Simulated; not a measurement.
# LiCl: further runs on a relaxed guess

This session takes a relaxed cell of LiCl and sets out to get its elastic tensor and locate the band edges and the effective masses.

Method: DFT PBE, scalar-relativistic, plane waves, PAW.

1 further run of the same task is left out (set aside as unsound or not needed).

### Step 1. The system as given

The structure is tetragonal, space group P4_2/mnm (No. 136). Conventional cell: a = 6.653 Å, b = 6.653 Å, c = 3.950 Å, α = 90.00°, β = 90.00°, γ = 90.00°. Li (site symmetry m2m) has 4 Cl at 2.37 to 2.41 Å as nearest neighbours. Around Cl (site symmetry m2m) lie 4 Li at 2.37 to 2.41 Å.

As a file:

```cif
data_structure
_symmetry_space_group_name_H-M 'P 1'
_symmetry_Int_Tables_number 1
_cell_length_a 6.6531
_cell_length_b 6.6531
_cell_length_c 3.9498
_cell_angle_alpha 90.000
_cell_angle_beta 90.000
_cell_angle_gamma 90.000
_cell_volume 174.84
loop_
_atom_site_label
_atom_site_type_symbol
_atom_site_fract_x
_atom_site_fract_y
_atom_site_fract_z
_atom_site_occupancy
Li1 Li 0.67090 0.67090 0.00000 1
Li2 Li 0.82910 0.17090 0.50000 1
Li3 Li 0.32910 0.32910 0.00000 1
Li4 Li 0.17090 0.82910 0.50000 1
Cl1 Cl 0.80979 0.80979 0.50000 1
Cl2 Cl 0.69021 0.30979 0.00000 1
Cl3 Cl 0.19021 0.19021 0.50000 1
Cl4 Cl 0.30979 0.69021 0.00000 1
```

It is the end of an earlier relaxation with the same method, from a generated guess; it is a trial structure. At a tolerance of 0.02 Å it has space group P4_2/mnm (No. 136); it has 21.85 Å³/atom, an uncorrected energy of -1.87 eV/atom over the elements and, on its mesh, gap 5.90 eV.

### Step 2. Elastic constants, atoms relaxed

input.yaml reads:

```yaml
crystal:
  lattice:
    - [6.6557626158, 0.0, 0.0]
    - [0.0, 6.6557626158, 0.0]
    - [0.0, 0.0, 3.9509480273]
  atoms:
    - { symbol: Li, position: [0.6709604279, 0.6709604279, 0.0] }
    - { symbol: Li, position: [0.8290395721, 0.1709604279, 0.5] }
    - { symbol: Li, position: [0.3290395721, 0.3290395721, 0.0] }
    - { symbol: Li, position: [0.1709604279, 0.8290395721, 0.5] }
    - { symbol: Cl, position: [0.8098347115, 0.8098347115, 0.5] }
    - { symbol: Cl, position: [0.6901652885, 0.3098347115, 0.0] }
    - { symbol: Cl, position: [0.1901652885, 0.1901652885, 0.5] }
    - { symbol: Cl, position: [0.3098347115, 0.6901652885, 0.0] }
basis:
  ecutwfc: 420
kpoints:
  mp_grid: { grid: [4, 4, 6] }
hamiltonian:
  xc: pbe
scf:
  occupations: { method: fixed }
output:
  forces: true
  stress: true
  eigenvalues: true
elastic:
  mode: relaxed_ion
  stencil: two_point
```

Run with:

```console
$ dft run input.yaml --threads 1 --pin off --max-ram 2560MiB --backend cpu --events-out ev --progress --plain --runs-dir out
```

The log of the run:

```text
Warning: RAYON_NUM_THREADS=1 ignored (pool sized by the plan → 1); use --threads N
Engine: dft, aarch64-unknown-linux-gnu
Pseudopotentials: kind: paw
Pseudopotential: Li, paw, valence charge 3, recommended cutoff 420 eV (normal), Li.paw
Pseudopotential: Cl, paw, valence charge 7, recommended cutoff 420 eV (normal), Cl.paw
Functional definition: PBE
  parameter kappa = 0.804
  parameter beta = 0.06672455060314922
  exchange = pbe_x(kappa = kappa, mu = beta*pi^2/3)
  correlation = pbe_c(beta = beta)
Crystal: 8 atoms, lattice volume = 175.024 Å³
Basis set: ecut = 420 eV, 3397 PW (Γ), exchange–correlation on 90×90×54 points (8 copies of the dense FFT grid, shifted against one another)
Bands: 28, of which v1, the nominal top of the filled ones, is band 20 counted from 1 (19 counted from 0)
Symmetry: 16 space group operations
Space group: P42/mnm (ITA 136), of the structure as read, at distance tolerance 5.6e-5 Å
k-points: 24 of 96
Non-local potential: Li, projectors of the file, l = 0: 3, l = 1: 2, l = 2: 1
Non-local potential: Cl, projectors of the file, l = 0: 2, l = 1: 2, l = 2: 2
PAW form: soft (Blöchl's): semilocal exchange-correlation on the pseudo side does not see the compensation charge
PAW one-centre angular grid: Li, 110 points (default); XC on 64 Gauss nodes
PAW one-centre angular grid: Cl, 110 points (default); XC on 64 Gauss nodes
Initial density: superposition of atomic densities (neutral atoms: chi_scale 0, normalization atom), corrected by the library's trained network
Initial wavefunctions: pseudopotential atomic-orbital guess
Functional: x = pbe(κ = 0.804, μ = 0.2195149727645171), c = pbe(β = 0.06672455060314922)
SCF iter   1: F=—  HF=-5151.492672 eV  |F-HF|=—  |Δ(HF+E_count)|=         —  Δρ=2.86e-4  dr2=1.25e-4  ethr=1.77e-3  ⟨swp⟩=4.8  Hψ=2650  notcnv=0  defer=131
preconditioner: auto → Resta (q_TF=auto, 2.133 Å⁻¹)  ε∞=2.6  [insulator: Δε(μ)=5.905 eV  Ē_g=12.537 eV  n_scr=38 (ndim 8)  ℏωp=15.9 eV  f_vac=0.085  ε∞_Penn≈2.6]
SCF iter   2: F=—  HF=-5151.491653 eV  |F-HF|=—  |Δ(HF+E_count)|=   1.02e-3  Δρ=1.99e-4  dr2=9.00e-5  ethr=3.13e-7  ⟨swp⟩=2.3  Hψ=1397  notcnv=0  defer=144
SCF iter   3: F=—  HF=-5151.491701 eV  |F-HF|=—  |Δ(HF+E_count)|=   4.85e-5  Δρ=7.61e-5  dr2=9.42e-6  ethr=2.25e-7  ⟨swp⟩=2.0  Hψ=985  notcnv=0  defer=144
SCF iter   4: F=—  HF=-5151.491728 eV  |F-HF|=—  |Δ(HF+E_count)|=   2.64e-5  Δρ=3.74e-5  dr2=2.08e-6  ethr=2.36e-8  ⟨swp⟩=2.0  Hψ=994  notcnv=0  defer=136
SCF iter   5: F=—  HF=-5151.491731 eV  |F-HF|=—  |Δ(HF+E_count)|=   2.75e-6  Δρ=1.74e-5  dr2=4.82e-7  ethr=5.21e-9  ⟨swp⟩=2.0  Hψ=795  notcnv=0  defer=90
SCF iter   6: F=—  HF=-5151.491731 eV  |F-HF|=—  |Δ(HF+E_count)|=   8.05e-8  Δρ=4.83e-6  dr2=4.22e-8  ethr=1.20e-9  ⟨swp⟩=2.3  Hψ=929  notcnv=0  defer=90
SCF iter   7: F=—  HF=-5151.491730 eV  |F-HF|=—  |Δ(HF+E_count)|=   9.72e-9  Δρ=1.65e-6  dr2=4.98e-9  ethr=1.06e-10  ⟨swp⟩=2.4  Hψ=982  notcnv=0  defer=90
SCF iter   8: F=—  HF=-5151.491730 eV  |F-HF|=—  |Δ(HF+E_count)|=   1.64e-9  Δρ=1.46e-7  dr2=4.90e-11  ethr=1.25e-11  ⟨swp⟩=2.0  Hψ=940  notcnv=0  defer=90
SCF iter   9: F=—  HF=-5151.491730 eV  |F-HF|=—  |Δ(HF+E_count)|=  1.46e-11  Δρ=3.65e-8  dr2=2.44e-12  ethr=1.22e-13 (applied; sched 1.00e-12)  ⟨swp⟩=2.0  Hψ=926  notcnv=0  defer=90
SCF iter  10: F=-5151.491730 eV  HF=-5151.491730 eV  |F-HF|=0.00e0  |Δ(HF+E_count)|=  1.82e-12  Δρ=3.43e-9  dr2=2.23e-14  ethr=1.00e-12  ⟨swp⟩=11.3  Hψ=4436  notcnv=0
SCF 1 converged in 10 iterations: F = -5151.491730 eV  dr2 = 2.23e-14
relax step   1: F+E_penalty+E_count = -5151.49173049 eV  Δ(F+E_penalty+E_count) = +0.000e0 eV  max|allowed force component| = 4.044e-4 eV/Å  Δτ_max = 0.0000 Å  (10 SCF iters, accepted)
[... from here on, the SCF cycles and remarks between the steps are left out ...]
relax step   2: F+E_penalty+E_count = -5151.49173056 eV  Δ(F+E_penalty+E_count) = -7.534e-8 eV  max|allowed force component| = 1.989e-4 eV/Å  Δτ_max = 0.0003 Å  (9 SCF iters, accepted)
relax step   3: F+E_penalty+E_count = -5151.49173065 eV  Δ(F+E_penalty+E_count) = -8.651e-8 eV  max|allowed force component| = 1.004e-4 eV/Å  Δτ_max = 0.0001 Å  (6 SCF iters, accepted)
relax step   4: F+E_penalty+E_count = -5151.49173067 eV  Δ(F+E_penalty+E_count) = -1.594e-8 eV  max|allowed force component| = 3.508e-6 eV/Å  Δτ_max = 0.0000 Å  (6 SCF iters, accepted)
relax step   1: F+E_penalty+E_count = -5151.49163702 eV  Δ(F+E_penalty+E_count) = +0.000e0 eV  max|allowed force component| = 6.164e-3 eV/Å  Δτ_max = 0.0000 Å  (10 SCF iters, accepted)
relax step   2: F+E_penalty+E_count = -5151.49166761 eV  Δ(F+E_penalty+E_count) = -3.059e-5 eV  max|allowed force component| = 1.594e-3 eV/Å  Δτ_max = 0.0015 Å  (7 SCF iters, accepted)
relax step   3: F+E_penalty+E_count = -5151.49167469 eV  Δ(F+E_penalty+E_count) = -7.076e-6 eV  max|allowed force component| = 9.394e-4 eV/Å  Δτ_max = 0.0010 Å  (7 SCF iters, accepted)
relax step   4: F+E_penalty+E_count = -5151.49167807 eV  Δ(F+E_penalty+E_count) = -3.384e-6 eV  max|allowed force component| = 6.080e-4 eV/Å  Δτ_max = 0.0016 Å  (7 SCF iters, accepted)
relax step   5: F+E_penalty+E_count = -5151.49167912 eV  Δ(F+E_penalty+E_count) = -1.048e-6 eV  max|allowed force component| = 6.768e-5 eV/Å  Δτ_max = 0.0010 Å  (7 SCF iters, accepted)
relax step   6: F+E_penalty+E_count = -5151.49167931 eV  Δ(F+E_penalty+E_count) = -1.865e-7 eV  max|allowed force component| = 9.489e-5 eV/Å  Δτ_max = 0.0007 Å  (7 SCF iters, accepted)
relax step   7: F+E_penalty+E_count = -5151.49167914 eV  Δ(F+E_penalty+E_count) = +1.661e-7 eV  max|allowed force component| = 2.066e-4 eV/Å  Δτ_max = 0.0004 Å  (6 SCF iters, rejected (line search))
relax step   8: F+E_penalty+E_count = -5151.49167934 eV  Δ(F+E_penalty+E_count) = -3.420e-8 eV  max|allowed force component| = 7.345e-6 eV/Å  Δτ_max = 0.0001 Å  (7 SCF iters, accepted)
relax step   1: F+E_penalty+E_count = -5151.49163350 eV  Δ(F+E_penalty+E_count) = +0.000e0 eV  max|allowed force component| = 5.982e-3 eV/Å  Δτ_max = 0.0000 Å  (9 SCF iters, accepted)
relax step   2: F+E_penalty+E_count = -5151.49166789 eV  Δ(F+E_penalty+E_count) = -3.440e-5 eV  max|allowed force component| = 2.567e-3 eV/Å  Δτ_max = 0.0054 Å  (8 SCF iters, accepted)
relax step   3: F+E_penalty+E_count = -5151.49167410 eV  Δ(F+E_penalty+E_count) = -6.206e-6 eV  max|allowed force component| = 1.520e-4 eV/Å  Δτ_max = 0.0008 Å  (7 SCF iters, accepted)
relax step   4: F+E_penalty+E_count = -5151.49167408 eV  Δ(F+E_penalty+E_count) = +2.459e-8 eV  max|allowed force component| = 2.448e-4 eV/Å  Δτ_max = 0.0004 Å  (6 SCF iters, rejected (line search))
relax step   5: F+E_penalty+E_count = -5151.49167415 eV  Δ(F+E_penalty+E_count) = -5.082e-8 eV  max|allowed force component| = 1.277e-5 eV/Å  Δτ_max = 0.0002 Å  (6 SCF iters, accepted)
relax step   1: F+E_penalty+E_count = -5151.49162931 eV  Δ(F+E_penalty+E_count) = +0.000e0 eV  max|allowed force component| = 3.891e-3 eV/Å  Δτ_max = 0.0000 Å  (9 SCF iters, accepted)
relax step   2: F+E_penalty+E_count = -5151.49164870 eV  Δ(F+E_penalty+E_count) = -1.939e-5 eV  max|allowed force component| = 3.360e-5 eV/Å  Δτ_max = 0.0010 Å  (8 SCF iters, accepted)
relax step   1: F+E_penalty+E_count = -5151.49161989 eV  Δ(F+E_penalty+E_count) = +0.000e0 eV  max|allowed force component| = 3.806e-3 eV/Å  Δτ_max = 0.0000 Å  (9 SCF iters, accepted)
relax step   2: F+E_penalty+E_count = -5151.49163861 eV  Δ(F+E_penalty+E_count) = -1.872e-5 eV  max|allowed force component| = 5.855e-5 eV/Å  Δτ_max = 0.0010 Å  (8 SCF iters, accepted)
relax step   3: F+E_penalty+E_count = -5151.49163862 eV  Δ(F+E_penalty+E_count) = -5.560e-9 eV  max|allowed force component| = 1.716e-7 eV/Å  Δτ_max = 0.0000 Å  (5 SCF iters, accepted)
relax step   1: F+E_penalty+E_count = -5151.49170281 eV  Δ(F+E_penalty+E_count) = +0.000e0 eV  max|allowed force component| = 3.743e-3 eV/Å  Δτ_max = 0.0000 Å  (9 SCF iters, accepted)
relax step   2: F+E_penalty+E_count = -5151.49171359 eV  Δ(F+E_penalty+E_count) = -1.078e-5 eV  max|allowed force component| = 5.908e-4 eV/Å  Δτ_max = 0.0009 Å  (7 SCF iters, accepted)
relax step   3: F+E_penalty+E_count = -5151.49171385 eV  Δ(F+E_penalty+E_count) = -2.641e-7 eV  max|allowed force component| = 8.501e-5 eV/Å  Δτ_max = 0.0005 Å  (6 SCF iters, accepted)
relax step   4: F+E_penalty+E_count = -5151.49171388 eV  Δ(F+E_penalty+E_count) = -3.133e-8 eV  max|allowed force component| = 5.099e-5 eV/Å  Δτ_max = 0.0001 Å  (6 SCF iters, accepted)
relax step   5: F+E_penalty+E_count = -5151.49171389 eV  Δ(F+E_penalty+E_count) = -2.894e-9 eV  max|allowed force component| = 3.635e-6 eV/Å  Δτ_max = 0.0000 Å  (5 SCF iters, accepted)
relax step   1: F+E_penalty+E_count = -5151.49170281 eV  Δ(F+E_penalty+E_count) = +0.000e0 eV  max|allowed force component| = 3.743e-3 eV/Å  Δτ_max = 0.0000 Å  (9 SCF iters, accepted)
relax step   2: F+E_penalty+E_count = -5151.49171332 eV  Δ(F+E_penalty+E_count) = -1.051e-5 eV  max|allowed force component| = 5.524e-4 eV/Å  Δτ_max = 0.0013 Å  (7 SCF iters, accepted)
relax step   3: F+E_penalty+E_count = -5151.49171093 eV  Δ(F+E_penalty+E_count) = +2.389e-6 eV  max|allowed force component| = 1.044e-3 eV/Å  Δτ_max = 0.0010 Å  (8 SCF iters, rejected (line search))
relax step   4: F+E_penalty+E_count = -5151.49171388 eV  Δ(F+E_penalty+E_count) = -5.658e-7 eV  max|allowed force component| = 3.241e-5 eV/Å  Δτ_max = 0.0003 Å  (7 SCF iters, accepted)
relax step   1: F+E_penalty+E_count = -5151.49170549 eV  Δ(F+E_penalty+E_count) = +0.000e0 eV  max|allowed force component| = 9.597e-4 eV/Å  Δτ_max = 0.0000 Å  (9 SCF iters, accepted)
relax step   2: F+E_penalty+E_count = -5151.49170554 eV  Δ(F+E_penalty+E_count) = -5.136e-8 eV  max|allowed force component| = 9.671e-4 eV/Å  Δτ_max = 0.0006 Å  (8 SCF iters, accepted)
relax step   3: F+E_penalty+E_count = -5151.49170658 eV  Δ(F+E_penalty+E_count) = -1.042e-6 eV  max|allowed force component| = 1.455e-5 eV/Å  Δτ_max = 0.0003 Å  (7 SCF iters, accepted)
relax step   1: F+E_penalty+E_count = -5151.49170549 eV  Δ(F+E_penalty+E_count) = +0.000e0 eV  max|allowed force component| = 9.598e-4 eV/Å  Δτ_max = 0.0000 Å  (9 SCF iters, accepted)
relax step   2: F+E_penalty+E_count = -5151.49170658 eV  Δ(F+E_penalty+E_count) = -1.093e-6 eV  max|allowed force component| = 1.288e-5 eV/Å  Δτ_max = 0.0004 Å  (8 SCF iters, accepted)
iter 1 solved again at ethr=3.47e-11 eV; its pass at ethr=3.10e-3 eV (dr2=1.39e-8 eV) is discarded
SCF iter   1: F=—  HF=-5151.491714 eV  |F-HF|=—  |Δ(HF+E_count)|=         —  Δρ=5.44e-6  dr2=1.46e-8  ethr=3.47e-11  ⟨swp⟩=2.0  Hψ=3242  notcnv=0  defer=100
SCF iter   2: F=—  HF=-5151.491707 eV  |F-HF|=—  |Δ(HF+E_count)|=   7.22e-6  Δρ=2.50e-6  dr2=3.35e-9  ethr=3.47e-11  ⟨swp⟩=3.0  Hψ=1810  notcnv=0  defer=100
SCF iter   3: F=—  HF=-5151.491707 eV  |F-HF|=—  |Δ(HF+E_count)|=   9.19e-9  Δρ=1.70e-6  dr2=1.43e-9  ethr=8.39e-12  ⟨swp⟩=2.0  Hψ=1250  notcnv=0  defer=100
SCF iter   4: F=—  HF=-5151.491707 eV  |F-HF|=—  |Δ(HF+E_count)|=   4.94e-9  Δρ=1.10e-6  dr2=5.85e-10  ethr=3.56e-12  ⟨swp⟩=2.0  Hψ=1250  notcnv=0  defer=100
SCF iter   5: F=—  HF=-5151.491707 eV  |F-HF|=—  |Δ(HF+E_count)|=   1.93e-9  Δρ=7.60e-7  dr2=2.84e-10  ethr=1.46e-12  ⟨swp⟩=2.0  Hψ=1250  notcnv=0  defer=100
SCF iter   6: F=—  HF=-5151.491707 eV  |F-HF|=—  |Δ(HF+E_count)|=  5.79e-10  Δρ=6.22e-7  dr2=1.92e-10  ethr=7.10e-13 (applied; sched 1.00e-12)  ⟨swp⟩=1.0  Hψ=690  notcnv=0  defer=100
SCF iter   7: F=—  HF=-5151.491707 eV  |F-HF|=—  |Δ(HF+E_count)|=  5.29e-10  Δρ=4.62e-7  dr2=1.06e-10  ethr=4.79e-13 (applied; sched 1.00e-12)  ⟨swp⟩=1.0  Hψ=690  notcnv=0  defer=100
SCF iter   8: F=—  HF=-5151.491707 eV  |F-HF|=—  |Δ(HF+E_count)|=  4.12e-10  Δρ=2.78e-7  dr2=3.85e-11  ethr=2.65e-13 (applied; sched 1.00e-12)  ⟨swp⟩=2.5  Hψ=1286  notcnv=0  defer=100
SCF iter   9: F=—  HF=-5151.491707 eV  |F-HF|=—  |Δ(HF+E_count)|=  1.89e-10  Δρ=1.19e-7  dr2=7.10e-12  ethr=9.63e-14 (applied; sched 1.00e-12)  ⟨swp⟩=2.0  Hψ=1250  notcnv=0  defer=100
SCF iter  10: F=-5151.491707 eV  HF=-5151.491707 eV  |F-HF|=0.00e0  |Δ(HF+E_count)|=  4.27e-11  Δρ=1.53e-9  dr2=3.89e-15  ethr=1.00e-12  ⟨swp⟩=3.0  Hψ=3042  notcnv=0
SCF 45 converged in 10 iterations: F = -5151.491707 eV  dr2 = 3.89e-15
SCF converged after 7 iterations
Free energy (F): -5151.491731 eV
Harris-Foulkes:  -5151.491731 eV  (|F-HF|=9.09e-13)
Internal energy: -5151.491731 eV  (E = F + TS)
E sigma→0 (E₀):  -5151.491731 eV
Fermi energy:    -0.671060 eV
--- Per-component energies (eV) ---
  E_band       = -490.401144
  E_kinetic    = 734.379030
  E_local      = -1685.793238  (includes V_loc(G=0)·N_el)
  E_nonlocal   = -18.741206
  E_hartree    = 532.556917
  E_xc         = -473.733167
  E_vxc        = -546.235581  (∫ρ·V_xc dr)
  E_paw        = -2721.937457  (= ΣΔE_a)
  E_vpaw       = -39.124390  (= ΣTr[D̂ρ^β])
  E_aug_tail   = 0.000411  (compensation charges beyond the density's cutoff)
  E_ewald      = -1518.223020
  E_smearing   = -0.000000  (= −TS)
  E_closure    = 0.000000  (closes the sum)
  Σ components = -5151.491731   (vs F -5151.491731, Δ=0.00e0)
--- Forces (eV/Å), atoms counted from 1 ---
  atom   1  Li    -0.00000355    -0.00000355     0.00000000
  atom   2  Li     0.00000355    -0.00000355     0.00000000
  atom   3  Li     0.00000355     0.00000355     0.00000000
  atom   4  Li    -0.00000355     0.00000355     0.00000000
  atom   5  Cl     0.00000176     0.00000176     0.00000000
  atom   6  Cl    -0.00000176     0.00000176     0.00000000
  atom   7  Cl    -0.00000176    -0.00000176     0.00000000
  atom   8  Cl     0.00000176    -0.00000176     0.00000000
  max |Σ_I F_I| component: 1.30e-18 eV/Å
--- Stress (GPa, compression-positive) ---
       -0.001122       0.000000       0.000000
        0.000000      -0.001122       0.000000
        0.000000       0.000000      -0.002352
  P = ⅓ Tr σ = -0.0015 GPa (-0.015 kbar)
--- Band table (eV; the first three rows and the last of 24) ---
  k-point 0: bands = ["-43.5889", "-43.5876", "-43.5862", "-43.5862", "-13.3457", "-13.0649", "-13.0649", "-13.0399", "-2.6613", "-2.3442", "-1.8339", "-1.8339", "-1.6046", "-1.5649", "-1.0585", "-1.0585", "-0.8029", "-0.6882", "-0.6882", "-0.6711", "5.2275", "7.4469", "7.6619", "7.7274", "7.7274", "8.6526", "9.0472", "9.6412"]
[... 3 lines left out ...]
--- Elastic constants: 4 strain directions × 2 members + reference (group order 16) ---
  dense FFT box of the reference and of every strained cell: 45×45×27
  strains applied: 11, 33, 23, 12; error gains: componentwise 1.00 (the most a stress slope's error grows in a printed constant), spectral 1.41 (1 for all six strains in a standard setting)
  reference relaxed by the batch: 4 steps; max|allowed force component| 4.04e-4 eV/Å at the deck's positions, 3.51e-6 at the last accepted step, 3.55e-6 by the solve of record
  largest displacement 1.7e-4 Å; the constants are those of the deck's cell at these positions:
  atoms:
    - { symbol: Li, position: [0.6709649663056891, 0.6709649663056891, 0.0] }
    - { symbol: Li, position: [0.8290350336943109, 0.17096496630568914, 0.49999999999999994] }
    - { symbol: Li, position: [0.32903503369431086, 0.32903503369431086, 0.0] }
    - { symbol: Li, position: [0.17096496630568914, 0.8290350336943109, 0.49999999999999994] }
    - { symbol: Cl, position: [0.8098526947643596, 0.8098526947643596, 0.49999999999999994] }
    - { symbol: Cl, position: [0.6901473052356404, 0.3098526947643595, 0.0] }
    - { symbol: Cl, position: [0.1901473052356404, 0.1901473052356404, 0.49999999999999994] }
    - { symbol: Cl, position: [0.3098526947643595, 0.6901473052356404, 0.0] }
  C = ∂σ_k/∂η_j (tension-positive GPa; Voigt order 11 22 33 23 13 12):
        24.750     19.290     18.864      0.000      0.000     -0.000
        19.290     24.750     18.864      0.000      0.000     -0.000
        18.861     18.861     39.981      0.000      0.000     -0.000
         0.000      0.000      0.000      7.698      0.000      0.000
         0.000      0.000      0.000      0.000      7.698      0.000
        -0.000     -0.000      0.000      0.000      0.000     10.986
  reference stress σ⁰ (GPa):      0.001      0.001      0.002     -0.000     -0.000     -0.000
  C* (energy form; C + prestress term) asymmetry max|C*_kj − C*_jk| = 1.415e-3 GPa — a small one proves nothing (zero by symmetry where the batch's group is 432, −43m or m−3m); a large one is finite-difference/SCF noise where every solve meets its electron count
  moduli (Voigt/Reuss/Hill, GPa): K = 22.61/21.61/22.11   G = 7.44/5.91/6.67   E = 18.19   ν = 0.363
  mechanically stable: yes (min eigenvalue of sym C = 5.46 GPa)
  strain η (Voigt 11):  stress-route row diagonal C_11 = 24.75 GPa, energy-path curvature d²(F+E_count+ΔE)/dδ²/Ω₀ = 24.76 GPa
         δ    σ_11 (GPa)             F (eV)   n_scf  n_hpsi   n_pw
    -2.000e-3      -0.0481       -5151.4916793       5   12197   3438   relax 8 steps, max|allowed force component| 7.34e-6 eV/Å
     2.000e-3       0.0509       -5151.4916742       4   11009   3456   relax 5 steps, max|allowed force component| 1.28e-5 eV/Å
  strain η (Voigt 33):  stress-route row diagonal C_33 = 39.98 GPa, energy-path curvature d²(F+E_count+ΔE)/dδ²/Ω₀ = 39.99 GPa
         δ    σ_33 (GPa)             F (eV)   n_scf  n_hpsi   n_pw
    -2.000e-3      -0.0780       -5151.4916487       5    8088   3434   relax 2 steps, max|allowed force component| 3.36e-5 eV/Å
     2.000e-3       0.0820       -5151.4916386       4    8373   3462   relax 3 steps, max|allowed force component| 1.72e-7 eV/Å
  strain η (Voigt 23):  stress-route row diagonal C_44 = 7.70 GPa, energy-path curvature d²(F+E_count+ΔE)/dδ²/Ω₀ = 7.70 GPa
         δ    σ_23 (GPa)             F (eV)   n_scf  n_hpsi   n_pw
    -2.000e-3      -0.0154       -5151.4917139       4   12976   3442   relax 5 steps, max|allowed force component| 3.63e-6 eV/Å
     2.000e-3       0.0154       -5151.4917139       4   12789   3442   relax 4 steps, max|allowed force component| 3.24e-5 eV/Å
  strain η (Voigt 12):  stress-route row diagonal C_66 = 10.99 GPa, energy-path curvature d²(F+E_count+ΔE)/dδ²/Ω₀ = 10.99 GPa
         δ    σ_12 (GPa)             F (eV)   n_scf  n_hpsi   n_pw
    -2.000e-3      -0.0220       -5151.4917066      10   16247   3438   relax 3 steps, max|allowed force component| 1.46e-5 eV/Å
     2.000e-3       0.0220       -5151.4917066      10   16264   3438   relax 2 steps, max|allowed force component| 1.29e-5 eV/Å
```

Run time: 6.4 min. Hardware: 1 thread of Arm Neoverse V1, shared host; peak memory 0.5 GiB.

What follows for a polycrystal (Hill averages; density 1.609 g/cm³):

| quantity | value |
| --- | --- |
| bulk modulus B | 22.1 GPa |
| shear modulus G | 6.7 GPa |
| B/G | 3.31 |
| universal anisotropy index | 1.34 |
| sound speeds v_l, v_t | 4390, 2037 m/s |
| Debye temperature Θ | 244 K |

Young's modulus by Cartesian direction:

```
direction  E (GPa)
(1, 0, 0)        9
(0, 1, 0)        9
(0, 0, 1)       24
(1, 1, 0)       24
(1, 0, 1)       16
(0, 1, 1)       16
(1, 1, 1)       23
```

(Part 1 of 2 ends here.)
